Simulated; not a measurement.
# TaH+ (quartet): B2PLYP, PBE-QIDH over a scan of the distance Ta1–H2, def2-TZVP

How well do these functionals follow the top wave-function level for TaH+ (quartet) over a scan of the distance Ta1–H2?

Program: an electronic-structure code, Gaussian basis. Level of theory: def2-TZVP, all electrons in the functionals, frozen cores in the correlation of double hybrids and RPA. These are calculated values, not measurements.

The runs, in order: B2PLYP, PBE-QIDH, at 1.409 Å; 1.536 Å; 1.734 Å; 1.951 Å; 2.131 Å; 2.383 Å; 2.825 Å; 3.228 Å; 3.797 Å; 4.617 Å; 5.830 Å.

34 further runs of the same task are left out: 25 for a known fault of the program, 8 that didn't finish, 1 set aside as unsound or not needed.

## Step 1: The system

The geometry derives from a PBE0/def2-TZVP stationary point (not a proven minimum). One bond is set to the value named and the two fragments are kept rigid. No spin-orbit coupling is included. Elements past krypton take def2 core potentials.

2 atoms, charge 1, spin multiplicity 4.

Atoms are counted from 1 here; the program's logs count them from 0.

Bond lengths: Ta1–H2 1.734 Å.

No dispersion term is added.

The geometry shown and the zero of energy belong to the point 1.734 Å. The yardstick, FCI, and other wave-function levels (R restricted, U unrestricted, valence and pair active spaces) come from earlier runs.

## Step 2: B2PLYP, 1.409 Å

Input file in.yaml:

```yaml
crystal:
  periodic: [false, false, false]
  atoms:
    - {symbol: Ta, position_ang: [0.000000, 0.000000, 0.000000]}
    - {symbol: H, position_ang: [0.000000, 0.000000, 1.409000]}
basis:
  gaussian: {orbitals: def2-TZVP}
total_charge: 1
magnetization: {spin_polarized: true, initial_magnetization: 3}
hamiltonian: {xc: {name: B2PLYP}}
correlation: {electrons: outside_noble_gas}
```

Started as:

```
dft run in.yaml --threads 1 --pin off --events-out ev --progress --plain --max-ram 2393MiB
```

Output:

```text
Functional definition: B2PLYP
  name "B2PLYP"
  cite "Grimme, J. Chem. Phys. 124, 034108 (2006) doi:10.1063/1.2148954"
  cite "Becke, Phys. Rev. A 38, 3098 (1988) doi:10.1103/PhysRevA.38.3098"
  cite "Lee, Yang & Parr, Phys. Rev. B 37, 785 (1988) doi:10.1103/PhysRevB.37.785"
  parameter a = 0.53
  parameter c = 0.27
  exchange = (1 - a)*b88_x + a*exact_x
  correlation = (1 - c)*lyp_c + c*(mp2_os + mp2_ss)
425 factors; integrals over basis functions are off by at most 6.4e-4 eV
mean field evaluation 1: about -1546.5807 eV, gradient 1.9e1 eV
mean field evaluation 2: about -1546.5864 eV, gradient 1.9e1 eV
mean field evaluation 4: about -1548.3104 eV, gradient 1.6e0 eV
mean field evaluation 8: about -1548.3325 eV, gradient 2.1e-1 eV
mean field evaluation 16: about -1548.3339 eV, gradient 2.6e-4 eV
mean field evaluation 32: about -1548.8220 eV, gradient 1.3e0 eV
mean field evaluation 64: about -1548.9960 eV, gradient 8.7e-1 eV
mean field -1549.00113315 eV, -56.9247416927 hartree, gradient 4.7e-6 eV, S^2 3.754766; 8 other end points of the search recorded, 0 dependent functions left out
4 core orbitals not correlated: weight in the atoms' cores, before any rotation towards them, 0.997 or more for the frozen orbitals, at most 0.002 for the correlated occupied ones
reference -1549.00124902 eV, -56.9247459509 hartree; 4, 1 occupied and 38, 41 virtual orbitals, 425 factors
second order -1.79670371 eV of doubles, -0.00000000 eV of singles
Total energy: -1549.48635903 eV, -56.9425734147 hartree
```

It took 5.5 s on 1 thread of Arm Neoverse V2, shared host.

From the report: ⟨S²⟩ of the determinant 3.755 (pure quartet: 3.75).

## Step 3: B2PLYP, 1.536 Å

in.yaml, as its differences from that of step 2:

```diff
@@ -4,3 +4,3 @@
     - {symbol: Ta, position_ang: [0.000000, 0.000000, 0.000000]}
-    - {symbol: H, position_ang: [0.000000, 0.000000, 1.409000]}
+    - {symbol: H, position_ang: [0.000000, 0.000000, 1.536000]}
 basis:
```

Same command.

Output, cut to the lines that bear on the results:

```text
Functional definition: B2PLYP
  name "B2PLYP"
  cite "Grimme, J. Chem. Phys. 124, 034108 (2006) doi:10.1063/1.2148954"
  cite "Becke, Phys. Rev. A 38, 3098 (1988) doi:10.1103/PhysRevA.38.3098"
  cite "Lee, Yang & Parr, Phys. Rev. B 37, 785 (1988) doi:10.1103/PhysRevB.37.785"
[...]
425 factors; integrals over basis functions are off by at most 7.1e-4 eV
[...]
mean field -1549.82023984 eV, -56.9548433081 hartree, gradient 2.9e-6 eV, S^2 3.756316; 8 other end points of the search recorded, 0 dependent functions left out
4 core orbitals not correlated: weight in the atoms' cores, before any rotation towards them, 0.998 or more for the frozen orbitals, at most 0.001 for the correlated occupied ones
reference -1549.82035546 eV, -56.9548475574 hartree; 4, 1 occupied and 38, 41 virtual orbitals, 425 factors
second order -1.77755229 eV of doubles, -0.00000000 eV of singles
Total energy: -1550.30029458 eV, -56.9724849946 hartree
```

It took 5.5 s on 1 thread of Arm Neoverse V2, shared host.

From the report: ⟨S²⟩ of the determinant 3.756 (pure quartet: 3.75).

## Step 4: B2PLYP, 1.734 Å

in.yaml, as its differences from that of step 3:

```diff
@@ -4,3 +4,3 @@
     - {symbol: Ta, position_ang: [0.000000, 0.000000, 0.000000]}
-    - {symbol: H, position_ang: [0.000000, 0.000000, 1.536000]}
+    - {symbol: H, position_ang: [0.000000, 0.000000, 1.734000]}
 basis:
```

Same command.

Output, cut to the lines that bear on the results:

```text
Functional definition: B2PLYP
  name "B2PLYP"
  cite "Grimme, J. Chem. Phys. 124, 034108 (2006) doi:10.1063/1.2148954"
  cite "Becke, Phys. Rev. A 38, 3098 (1988) doi:10.1103/PhysRevA.38.3098"
  cite "Lee, Yang & Parr, Phys. Rev. B 37, 785 (1988) doi:10.1103/PhysRevB.37.785"
[...]
427 factors; integrals over basis functions are off by at most 8.5e-4 eV
[...]
mean field -1550.20168479 eV, -56.9688611515 hartree, gradient 1.6e-6 eV, S^2 3.760705; 9 other end points of the search recorded, 0 dependent functions left out
4 core orbitals not correlated: weight in the atoms' cores, before any rotation towards them, 0.999 or more for the frozen orbitals, at most 0.000 for the correlated occupied ones
reference -1550.20179998 eV, -56.9688653848 hartree; 4, 1 occupied and 38, 41 virtual orbitals, 427 factors
second order -1.76195696 eV of doubles, -0.00000000 eV of singles
Total energy: -1550.67752836 eV, -56.9863480803 hartree
```

Wall time 6.5 s (1 thread of Arm Neoverse V2, shared host).

From the report: ⟨S²⟩ of the determinant 3.761 (pure quartet: 3.75).

## Step 5: B2PLYP, 1.951 Å

in.yaml, as its differences from that of step 4:

```diff
@@ -4,3 +4,3 @@
     - {symbol: Ta, position_ang: [0.000000, 0.000000, 0.000000]}
-    - {symbol: H, position_ang: [0.000000, 0.000000, 1.734000]}
+    - {symbol: H, position_ang: [0.000000, 0.000000, 1.951000]}
 basis:
```

The command is unchanged.

Output, cut to the lines that bear on the results:

```text
Functional definition: B2PLYP
  name "B2PLYP"
  cite "Grimme, J. Chem. Phys. 124, 034108 (2006) doi:10.1063/1.2148954"
  cite "Becke, Phys. Rev. A 38, 3098 (1988) doi:10.1103/PhysRevA.38.3098"
  cite "Lee, Yang & Parr, Phys. Rev. B 37, 785 (1988) doi:10.1103/PhysRevB.37.785"
[...]
425 factors; integrals over basis functions are off by at most 1.4e-3 eV
[...]
mean field -1549.95615230 eV, -56.9598379990 hartree, gradient 2.6e-6 eV, S^2 3.774951; 9 other end points of the search recorded, 0 dependent functions left out
4 core orbitals not correlated: weight in the atoms' cores, before any rotation towards them, 1.000 or more for the frozen orbitals, at most 0.000 for the correlated occupied ones
reference -1549.95626857 eV, -56.9598422719 hartree; 4, 1 occupied and 38, 41 virtual orbitals, 425 factors
second order -1.76167761 eV of doubles, -0.00000000 eV of singles
Total energy: -1550.43192153 eV, -56.9773221956 hartree
```

It took 6.5 s on 1 thread of Arm Neoverse V2, shared host.

From the report: ⟨S²⟩ of the determinant 3.775 (pure quartet: 3.75).

From 1.734 Å: +0.246 eV.

## Step 6: B2PLYP, 2.131 Å

in.yaml, as its differences from that of step 5:

```diff
@@ -4,3 +4,3 @@
     - {symbol: Ta, position_ang: [0.000000, 0.000000, 0.000000]}
-    - {symbol: H, position_ang: [0.000000, 0.000000, 1.951000]}
+    - {symbol: H, position_ang: [0.000000, 0.000000, 2.131000]}
 basis:
```

Launched as before.

Output, cut to the lines that bear on the results:

```text
Functional definition: B2PLYP
  name "B2PLYP"
  cite "Grimme, J. Chem. Phys. 124, 034108 (2006) doi:10.1063/1.2148954"
  cite "Becke, Phys. Rev. A 38, 3098 (1988) doi:10.1103/PhysRevA.38.3098"
  cite "Lee, Yang & Parr, Phys. Rev. B 37, 785 (1988) doi:10.1103/PhysRevB.37.785"
[...]
423 factors; integrals over basis functions are off by at most 1.5e-3 eV
[...]
mean field -1549.52521727 eV, -56.9440014289 hartree, gradient 1.7e-6 eV, S^2 3.822293; 9 other end points of the search recorded, 0 dependent functions left out
4 core orbitals not correlated: weight in the atoms' cores, before any rotation towards them, 1.000 or more for the frozen orbitals, at most 0.000 for the correlated occupied ones
reference -1549.52533507 eV, -56.9440057577 hartree; 4, 1 occupied and 38, 41 virtual orbitals, 423 factors
second order -1.72576562 eV of doubles, -0.00000000 eV of singles
Total energy: -1549.99129178 eV, -56.9611293512 hartree
```

Wall time 7 s (1 thread of Arm Neoverse V2, shared host).

From the report: ⟨S²⟩ of the determinant 3.822 (pure quartet: 3.75).

From 1.734 Å: +0.686 eV.

## Step 7: B2PLYP, 2.383 Å

in.yaml, as its differences from that of step 6:

```diff
@@ -4,3 +4,3 @@
     - {symbol: Ta, position_ang: [0.000000, 0.000000, 0.000000]}
-    - {symbol: H, position_ang: [0.000000, 0.000000, 2.131000]}
+    - {symbol: H, position_ang: [0.000000, 0.000000, 2.383000]}
 basis:
```

Launched as before.

Output, cut to the lines that bear on the results:

```text
Functional definition: B2PLYP
  name "B2PLYP"
  cite "Grimme, J. Chem. Phys. 124, 034108 (2006) doi:10.1063/1.2148954"
  cite "Becke, Phys. Rev. A 38, 3098 (1988) doi:10.1103/PhysRevA.38.3098"
  cite "Lee, Yang & Parr, Phys. Rev. B 37, 785 (1988) doi:10.1103/PhysRevB.37.785"
[...]
423 factors; integrals over basis functions are off by at most 1.1e-3 eV
[...]
mean field -1548.89449551 eV, -56.9208228316 hartree, gradient 3.8e-6 eV, S^2 4.061540; 9 other end points of the search recorded, 0 dependent functions left out
4 core orbitals not correlated: weight in the atoms' cores, before any rotation towards them, 1.000 or more for the frozen orbitals, at most 0.000 for the correlated occupied ones
reference -1548.89461591 eV, -56.9208272563 hartree; 4, 1 occupied and 38, 41 virtual orbitals, 423 factors
second order -1.40990150 eV of doubles, -0.00000000 eV of singles
Total energy: -1549.27528932 eV, -56.9348167459 hartree
```

It took 7.5 s on 1 thread of Arm Neoverse V2, shared host.

From the report: ⟨S²⟩ of the determinant 4.062 (pure quartet: 3.75).

From 1.734 Å: +1.402 eV.

## Step 8: B2PLYP, 2.825 Å

in.yaml, as its differences from that of step 7:

```diff
@@ -4,3 +4,3 @@
     - {symbol: Ta, position_ang: [0.000000, 0.000000, 0.000000]}
-    - {symbol: H, position_ang: [0.000000, 0.000000, 2.383000]}
+    - {symbol: H, position_ang: [0.000000, 0.000000, 2.825000]}
 basis:
```

Same command.

Output, cut to the lines that bear on the results:

```text
Functional definition: B2PLYP
  name "B2PLYP"
  cite "Grimme, J. Chem. Phys. 124, 034108 (2006) doi:10.1063/1.2148954"
  cite "Becke, Phys. Rev. A 38, 3098 (1988) doi:10.1103/PhysRevA.38.3098"
  cite "Lee, Yang & Parr, Phys. Rev. B 37, 785 (1988) doi:10.1103/PhysRevB.37.785"
[...]
423 factors; integrals over basis functions are off by at most 3.9e-4 eV
[...]
mean field -1548.22587824 eV, -56.8962516000 hartree, gradient 1.4e-7 eV, S^2 4.488033; 20 other end points of the search recorded, 0 dependent functions left out
4 core orbitals not correlated: weight in the atoms' cores, before any rotation towards them, 1.000 or more for the frozen orbitals, at most 0.000 for the correlated occupied ones
reference -1548.22600267 eV, -56.8962561728 hartree; 4, 1 occupied and 38, 41 virtual orbitals, 423 factors
second order -0.90295886 eV of doubles, -0.00000000 eV of singles
Total energy: -1548.46980156 eV, -56.9052156169 hartree
```

Wall time 27 s (1 thread of Arm Neoverse V2, shared host).

From the report: ⟨S²⟩ of the determinant 4.488 (pure quartet: 3.75). The determinant is far from a pure spin state, so its energy mixes those of several spin states (harmless only where they are near-degenerate, as at dissociation).

From 1.734 Å: +2.208 eV.

## Step 9: B2PLYP, 3.228 Å

in.yaml, as its differences from that of step 8:

```diff
@@ -4,3 +4,3 @@
     - {symbol: Ta, position_ang: [0.000000, 0.000000, 0.000000]}
-    - {symbol: H, position_ang: [0.000000, 0.000000, 2.825000]}
+    - {symbol: H, position_ang: [0.000000, 0.000000, 3.228000]}
 basis:
```

The command is unchanged.

Output, cut to the lines that bear on the results:

```text
Functional definition: B2PLYP
  name "B2PLYP"
  cite "Grimme, J. Chem. Phys. 124, 034108 (2006) doi:10.1063/1.2148954"
  cite "Becke, Phys. Rev. A 38, 3098 (1988) doi:10.1103/PhysRevA.38.3098"
  cite "Lee, Yang & Parr, Phys. Rev. B 37, 785 (1988) doi:10.1103/PhysRevB.37.785"
[...]
423 factors; integrals over basis functions are off by at most 2.3e-4 eV
[...]
mean field -1547.97936615 eV, -56.8871924479 hartree, gradient 8.5e-6 eV, S^2 4.653990; 22 other end points of the search recorded, 0 dependent functions left out
4 core orbitals not correlated: weight in the atoms' cores, before any rotation towards them, 1.000 or more for the frozen orbitals, at most 0.000 for the correlated occupied ones
reference -1547.97949335 eV, -56.8871971224 hartree; 4, 1 occupied and 38, 41 virtual orbitals, 423 factors
second order -0.75665990 eV of doubles, -0.00000000 eV of singles
Total energy: -1548.18379152 eV, -56.8947049418 hartree
```

It took 35 s on 1 thread of Arm Neoverse V2, shared host.

From the report: ⟨S²⟩ of the determinant 4.654 (pure quartet: 3.75). The determinant is far from a pure spin state, so its energy mixes those of several spin states (harmless only where they are near-degenerate, as at dissociation).

From 1.734 Å: +2.494 eV.

## Step 10: B2PLYP, 3.797 Å

in.yaml, as its differences from that of step 9:

```diff
@@ -4,3 +4,3 @@
     - {symbol: Ta, position_ang: [0.000000, 0.000000, 0.000000]}
-    - {symbol: H, position_ang: [0.000000, 0.000000, 3.228000]}
+    - {symbol: H, position_ang: [0.000000, 0.000000, 3.797000]}
 basis:
```

The command is unchanged.

Output, cut to the lines that bear on the results:

```text
Functional definition: B2PLYP
  name "B2PLYP"
  cite "Grimme, J. Chem. Phys. 124, 034108 (2006) doi:10.1063/1.2148954"
  cite "Becke, Phys. Rev. A 38, 3098 (1988) doi:10.1103/PhysRevA.38.3098"
  cite "Lee, Yang & Parr, Phys. Rev. B 37, 785 (1988) doi:10.1103/PhysRevB.37.785"
[...]
423 factors; integrals over basis functions are off by at most 4.0e-4 eV
[...]
mean field -1547.85242080 eV, -56.8825272923 hartree, gradient 4.2e-10 eV, S^2 4.728095; 24 other end points of the search recorded, 0 dependent functions left out
4 core orbitals not correlated: weight in the atoms' cores, before any rotation towards them, 1.000 or more for the frozen orbitals, at most 0.000 for the correlated occupied ones
reference -1547.85255183 eV, -56.8825321076 hartree; 4, 1 occupied and 38, 41 virtual orbitals, 423 factors
second order -0.70508540 eV of doubles, -0.00000000 eV of singles
Total energy: -1548.04292489 eV, -56.8895281885 hartree
```

Run time: 68 s. Hardware: 1 thread of Arm Neoverse V2, shared host.

From the report: ⟨S²⟩ of the determinant 4.728 (pure quartet: 3.75). The determinant is far from a pure spin state, so its energy mixes those of several spin states (harmless only where they are near-degenerate, as at dissociation).

From 1.734 Å: +2.635 eV.

## Step 11: B2PLYP, 4.617 Å

in.yaml, as its differences from that of step 10:

```diff
@@ -4,3 +4,3 @@
     - {symbol: Ta, position_ang: [0.000000, 0.000000, 0.000000]}
-    - {symbol: H, position_ang: [0.000000, 0.000000, 3.797000]}
+    - {symbol: H, position_ang: [0.000000, 0.000000, 4.617000]}
 basis:
```

Same command.

Output, cut to the lines that bear on the results:

```text
Functional definition: B2PLYP
  name "B2PLYP"
  cite "Grimme, J. Chem. Phys. 124, 034108 (2006) doi:10.1063/1.2148954"
  cite "Becke, Phys. Rev. A 38, 3098 (1988) doi:10.1103/PhysRevA.38.3098"
  cite "Lee, Yang & Parr, Phys. Rev. B 37, 785 (1988) doi:10.1103/PhysRevB.37.785"
[...]
423 factors; integrals over basis functions are off by at most 4.0e-4 eV
[...]
mean field -1547.80400260 eV, -56.8807479564 hartree, gradient 1.1e-10 eV, S^2 4.749047; 22 other end points of the search recorded, 0 dependent functions left out
4 core orbitals not correlated: weight in the atoms' cores, before any rotation towards them, 1.000 or more for the frozen orbitals, at most 0.000 for the correlated occupied ones
reference -1547.80414574 eV, -56.8807532168 hartree; 4, 1 occupied and 38, 41 virtual orbitals, 423 factors
second order -0.69040583 eV of doubles, -0.00000000 eV of singles
Total energy: -1547.99055532 eV, -56.8876036423 hartree
```

Wall time 75 s (1 thread of Arm Neoverse V2, shared host).

From the report: ⟨S²⟩ of the determinant 4.749 (pure quartet: 3.75). The determinant is far from a pure spin state, so its energy mixes those of several spin states (harmless only where they are near-degenerate, as at dissociation).

From 1.734 Å: +2.687 eV.

## Step 12: B2PLYP, 5.830 Å

in.yaml, as its differences from that of step 11:

```diff
@@ -4,3 +4,3 @@
     - {symbol: Ta, position_ang: [0.000000, 0.000000, 0.000000]}
-    - {symbol: H, position_ang: [0.000000, 0.000000, 4.617000]}
+    - {symbol: H, position_ang: [0.000000, 0.000000, 5.830000]}
 basis:
```

Same command.

Output, cut to the lines that bear on the results:

```text
Functional definition: B2PLYP
  name "B2PLYP"
  cite "Grimme, J. Chem. Phys. 124, 034108 (2006) doi:10.1063/1.2148954"
  cite "Becke, Phys. Rev. A 38, 3098 (1988) doi:10.1103/PhysRevA.38.3098"
  cite "Lee, Yang & Parr, Phys. Rev. B 37, 785 (1988) doi:10.1103/PhysRevB.37.785"
[...]
423 factors; integrals over basis functions are off by at most 2.3e-4 eV
[...]
mean field -1547.79313103 eV, -56.8803484334 hartree, gradient 2.4e-10 eV, S^2 4.751794; 18 other end points of the search recorded, 0 dependent functions left out
4 core orbitals not correlated: weight in the atoms' cores, before any rotation towards them, 1.000 or more for the frozen orbitals, at most 0.000 for the correlated occupied ones
reference -1547.79328369 eV, -56.8803540435 hartree; 4, 1 occupied and 38, 41 virtual orbitals, 423 factors
second order -0.68777117 eV of doubles, -0.00000000 eV of singles
Total energy: -1547.97898190 eV, -56.8871783271 hartree
```

Wall time 96 s (1 thread of Arm Neoverse V2, shared host).

From the report: ⟨S²⟩ of the determinant 4.752 (pure quartet: 3.75). The determinant is far from a pure spin state, so its energy mixes those of several spin states (harmless only where they are near-degenerate, as at dissociation).

From 1.734 Å: +2.699 eV.

## Step 13: PBE-QIDH, 1.409 Å

Input file in.yaml:

```yaml
crystal:
  periodic: [false, false, false]
  atoms:
    - {symbol: Ta, position_ang: [0.000000, 0.000000, 0.000000]}
    - {symbol: H, position_ang: [0.000000, 0.000000, 1.409000]}
basis:
  gaussian: {orbitals: def2-TZVP}
total_charge: 1
magnetization: {spin_polarized: true, initial_magnetization: 3}
hamiltonian: {xc: {name: PBE-QIDH}}
correlation: {electrons: outside_noble_gas}
```

Launched as before.

Output, cut to the lines that bear on the results:

```text
Functional definition: PBE-QIDH
  name "PBE-QIDH"
  cite "Brémond, Sancho-García, Pérez-Jiménez & Adamo, J. Chem. Phys. 141, 031101 (2014) doi:10.1063/1.4890314"
  cite "Perdew, Burke & Ernzerhof, Phys. Rev. Lett. 77, 3865 (1996) doi:10.1103/PhysRevLett.77.3865"
[...]
425 factors; integrals over basis functions are off by at most 6.4e-4 eV
[...]
mean field -1548.85655792 eV, -56.9194286508 hartree, gradient 4.2e-6 eV, S^2 3.757366; 10 other end points of the search recorded, 0 dependent functions left out
4 core orbitals not correlated: weight in the atoms' cores, before any rotation towards them, 0.996 or more for the frozen orbitals, at most 0.002 for the correlated occupied ones
reference -1548.85657106 eV, -56.9194291337 hartree; 4, 1 occupied and 38, 41 virtual orbitals, 425 factors
second order -1.64405149 eV of doubles, -0.00000000 eV of singles
Total energy: -1549.40458822 eV, -56.9395683930 hartree
```

Run time: 6.5 s. Hardware: 1 thread of Arm Neoverse V2, shared host.

From the report: ⟨S²⟩ of the determinant 3.757 (pure quartet: 3.75).

## Step 14: PBE-QIDH, 1.536 Å

in.yaml, as its differences from that of step 13:

```diff
@@ -4,3 +4,3 @@
     - {symbol: Ta, position_ang: [0.000000, 0.000000, 0.000000]}
-    - {symbol: H, position_ang: [0.000000, 0.000000, 1.409000]}
+    - {symbol: H, position_ang: [0.000000, 0.000000, 1.536000]}
 basis:
```

Launched as before.

Output, cut to the lines that bear on the results:

```text
Functional definition: PBE-QIDH
  name "PBE-QIDH"
  cite "Brémond, Sancho-García, Pérez-Jiménez & Adamo, J. Chem. Phys. 141, 031101 (2014) doi:10.1063/1.4890314"
  cite "Perdew, Burke & Ernzerhof, Phys. Rev. Lett. 77, 3865 (1996) doi:10.1103/PhysRevLett.77.3865"
[...]
425 factors; integrals over basis functions are off by at most 7.1e-4 eV
[...]
mean field -1549.66992406 eV, -56.9493193052 hartree, gradient 6.5e-6 eV, S^2 3.759921; 9 other end points of the search recorded, 0 dependent functions left out
4 core orbitals not correlated: weight in the atoms' cores, before any rotation towards them, 0.998 or more for the frozen orbitals, at most 0.001 for the correlated occupied ones
reference -1549.66993663 eV, -56.9493197671 hartree; 4, 1 occupied and 38, 41 virtual orbitals, 425 factors
second order -1.61665127 eV of doubles, -0.00000000 eV of singles
Total energy: -1550.20882038 eV, -56.9691233799 hartree
```

Run time: 7.5 s. Hardware: 1 thread of Arm Neoverse V2, shared host.

From the report: ⟨S²⟩ of the determinant 3.760 (pure quartet: 3.75).

(Part 1 of 2 ends here.)
